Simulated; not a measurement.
Molecular dynamics of NaMgSO4F

Input:

```yaml
accuracy: low
crystal:
  lattice:
    - [0.470519, 4.321469, 6.568489]
    - [0.470519, -4.321469, 6.568489]
    - [6.772626, 0.0, 0.0]
  atoms:
    - { symbol: Na, position: [0.99440268, 0.3187858, 0.36118015] }
    - { symbol: Na, position: [0.54304142, 0.23475134, 0.09952928] }
    - { symbol: Mg, position: [0.01110235, 0.00822346, -0.03837993] }
    - { symbol: Mg, position: [0.25710188, 0.25432817, 0.72457226] }
    - { symbol: S, position: [0.30362152, 0.97158137, 0.33528286] }
    - { symbol: S, position: [0.19330139, 0.57497817, 0.09015948] }
    - { symbol: O, position: [0.35901299, 0.81602364, 0.48377241] }
    - { symbol: O, position: [0.46258446, 0.94416056, 0.19221486] }
    - { symbol: O, position: [0.16195189, 0.7245227, 0.92978233] }
    - { symbol: O, position: [0.02030281, 0.61325966, 0.20254154] }
    - { symbol: O, position: [0.1344482, 1.00244646, 0.22250701] }
    - { symbol: O, position: [0.25878363, 0.14089231, 0.44992631] }
    - { symbol: O, position: [0.34455198, 0.57370103, 0.21378226] }
    - { symbol: O, position: [0.25603448, 0.39536887, 0.00318093] }
    - { symbol: F, position: [0.68633749, 0.57661952, 0.34325597] }
    - { symbol: F, position: [0.78617918, 0.97002236, 0.06776967] }
    - { symbol: Na, position: [0.43095058, 0.7801768, 0.83820607] }
    - { symbol: Na, position: [-0.0196768, 0.71162751, 0.64790656] }
    - { symbol: Mg, position: [0.47527633, 0.52555175, 0.46413937] }
    - { symbol: Mg, position: [0.75526227, 0.77585453, 0.21117139] }
    - { symbol: S, position: [0.81615543, 0.46650122, 0.83868936] }
    - { symbol: S, position: [0.70324799, 0.07660022, 0.56673195] }
    - { symbol: O, position: [0.8869565, 0.30317593, -0.0156244] }
    - { symbol: O, position: [0.96985573, 0.44029726, 0.69389305] }
    - { symbol: O, position: [0.67764236, 0.22312187, 0.41919171] }
    - { symbol: O, position: [0.54716545, 0.11993521, 0.71593445] }
    - { symbol: O, position: [0.6444733, 0.47974627, 0.74564085] }
    - { symbol: O, position: [0.76711551, 0.65059215, 0.93852469] }
    - { symbol: O, position: [0.8765777, 0.0429362, 0.66903997] }
    - { symbol: O, position: [0.74659379, 0.89504755, 0.48027024] }
    - { symbol: F, position: [0.20858114, 0.05763068, 0.84869488] }
    - { symbol: F, position: [0.29527421, 0.48007385, 0.61840335] }
basis:
  ecutwfc: 420.0
kpoints:
  mp_grid: { grid: [1, 1, 1] }
hamiltonian:
  xc: pbesol
scf:
  occupations: { method: fermi_dirac, width: 0.05 }
  lower_state_search: "off"
md:
  timestep: 1
  n_steps: 400
  ensemble: nvt_langevin
  temperature: 800.0
  initial_velocities: maxwell_boltzmann
  seed: 697749
  friction: 0.05
```

Launched with:

```bash
$ dft run input.yaml --threads 1 --pin off --max-ram 3072MiB --backend cpu --events-out ev --progress --plain --runs-dir out
```

It goes on from the last frame of an earlier run, with new velocities.

Output, in part (step lines):

```
md step     0: t =     0.00 fs  T =   775.0 K  F+E_penalty+E_count = -29284.83480982 eV  E_kin = 3.205648 eV  (9 SCF iters)
md step     1: t =     1.00 fs  T =   755.9 K  F+E_penalty+E_count = -29284.80273569 eV  E_kin = 3.126653 eV  (8 SCF iters)
md step     2: t =     2.00 fs  T =   692.4 K  F+E_penalty+E_count = -29284.73789325 eV  E_kin = 2.864175 eV  (8 SCF iters)
md step     3: t =     3.00 fs  T =   712.5 K  F+E_penalty+E_count = -29284.65489034 eV  E_kin = 2.946979 eV  (8 SCF iters)
md step     4: t =     4.00 fs  T =   673.4 K  F+E_penalty+E_count = -29284.56772838 eV  E_kin = 2.785199 eV  (8 SCF iters)
md step     5: t =     5.00 fs  T =   708.5 K  F+E_penalty+E_count = -29284.47427046 eV  E_kin = 2.930722 eV  (7 SCF iters)
md step     6: t =     6.00 fs  T =   638.9 K  F+E_penalty+E_count = -29284.36632483 eV  E_kin = 2.642739 eV  (7 SCF iters)
md step     7: t =     7.00 fs  T =   558.7 K  F+E_penalty+E_count = -29284.26260160 eV  E_kin = 2.311043 eV  (7 SCF iters)
[... lines left out ...]
md step   400: t =   400.00 fs  T =   816.6 K  F+E_penalty+E_count = -29283.59713139 eV  E_kin = 3.377679 eV  (8 SCF iters)
```

The steps, from the saved trajectory:

```json
{"time (fs)": "0.0", "T (K)": "775", "potential energy less start (eV)": "0.000"}
{"time (fs)": "13.0", "T (K)": "502", "potential energy less start (eV)": "0.649"}
{"time (fs)": "26.0", "T (K)": "721", "potential energy less start (eV)": "1.336"}
{"time (fs)": "39.0", "T (K)": "704", "potential energy less start (eV)": "1.355"}
{"time (fs)": "52.0", "T (K)": "917", "potential energy less start (eV)": "0.074"}
{"time (fs)": "65.0", "T (K)": "964", "potential energy less start (eV)": "1.330"}
{"time (fs)": "78.0", "T (K)": "720", "potential energy less start (eV)": "1.958"}
{"time (fs)": "91.0", "T (K)": "844", "potential energy less start (eV)": "1.448"}
{"time (fs)": "104.0", "T (K)": "739", "potential energy less start (eV)": "1.117"}
{"time (fs)": "117.0", "T (K)": "794", "potential energy less start (eV)": "0.691"}
{"time (fs)": "130.0", "T (K)": "636", "potential energy less start (eV)": "0.977"}
{"time (fs)": "143.0", "T (K)": "650", "potential energy less start (eV)": "0.821"}
{"time (fs)": "156.0", "T (K)": "803", "potential energy less start (eV)": "0.820"}
{"time (fs)": "169.0", "T (K)": "833", "potential energy less start (eV)": "1.049"}
{"time (fs)": "182.0", "T (K)": "776", "potential energy less start (eV)": "1.724"}
{"time (fs)": "195.0", "T (K)": "1142", "potential energy less start (eV)": "0.853"}
{"time (fs)": "208.0", "T (K)": "755", "potential energy less start (eV)": "1.267"}
{"time (fs)": "221.0", "T (K)": "720", "potential energy less start (eV)": "1.270"}
{"time (fs)": "234.0", "T (K)": "792", "potential energy less start (eV)": "1.541"}
{"time (fs)": "247.0", "T (K)": "750", "potential energy less start (eV)": "1.212"}
{"time (fs)": "260.0", "T (K)": "789", "potential energy less start (eV)": "1.660"}
{"time (fs)": "273.0", "T (K)": "885", "potential energy less start (eV)": "1.851"}
{"time (fs)": "286.0", "T (K)": "986", "potential energy less start (eV)": "1.105"}
{"time (fs)": "299.0", "T (K)": "791", "potential energy less start (eV)": "1.900"}
{"time (fs)": "312.0", "T (K)": "855", "potential energy less start (eV)": "1.756"}
{"time (fs)": "325.0", "T (K)": "947", "potential energy less start (eV)": "1.403"}
{"time (fs)": "338.0", "T (K)": "868", "potential energy less start (eV)": "1.709"}
{"time (fs)": "351.0", "T (K)": "760", "potential energy less start (eV)": "1.891"}
{"time (fs)": "364.0", "T (K)": "792", "potential energy less start (eV)": "2.317"}
{"time (fs)": "377.0", "T (K)": "828", "potential energy less start (eV)": "1.641"}
{"time (fs)": "390.0", "T (K)": "843", "potential energy less start (eV)": "1.831"}
```

All steps were run. A run of 0.4 ps of so small a system gives no equilibrium averages. Limits of this set-up: coarse k mesh, low accuracy level.

Mean squared displacements from the first frame to the last, about the centre of mass: Na 0.35 Å², Mg 0.07 Å², S 0.03 Å², O 0.09 Å², F 0.14 Å².

Last frame:

```xyz
32
Lattice="0.4705 4.3215 6.5685 0.4705 -4.3215 6.5685 6.7726 0.0000 0.0000" Properties=species:S:1:pos:R:3
Na 3.050 2.728 7.678
Na 0.611 1.426 5.124
Mg -0.085 -0.035 0.045
Mg 4.971 -0.329 3.455
S 2.852 -2.736 8.335
S 0.958 -1.555 4.807
O 3.917 -1.940 7.667
O 1.699 -1.883 8.883
O 6.828 -2.443 5.728
O 1.907 -2.498 4.173
O 2.169 -3.657 7.450
O 2.917 0.702 2.843
O 1.757 -0.659 5.707
O 0.180 -0.747 3.809
F 3.594 0.610 8.394
F 1.591 -0.822 11.558
Na 6.032 -1.440 8.393
Na 4.710 -3.159 4.634
Mg 3.614 -0.197 6.644
Mg 2.280 0.022 9.939
S 6.482 1.517 8.135
S 4.268 2.607 4.963
O 0.788 2.366 7.516
O 5.537 2.293 8.953
O 3.273 1.722 5.738
O 5.161 1.705 4.175
O 5.932 0.605 7.044
O 7.059 0.569 9.103
O 5.115 3.444 5.902
O 4.074 -0.737 10.643
F 5.890 0.653 1.618
F 4.623 -0.841 5.054
```

Run time: 27 min on 1 thread of Arm Neoverse V1, with other jobs on the host, peak memory 0.55 GiB.
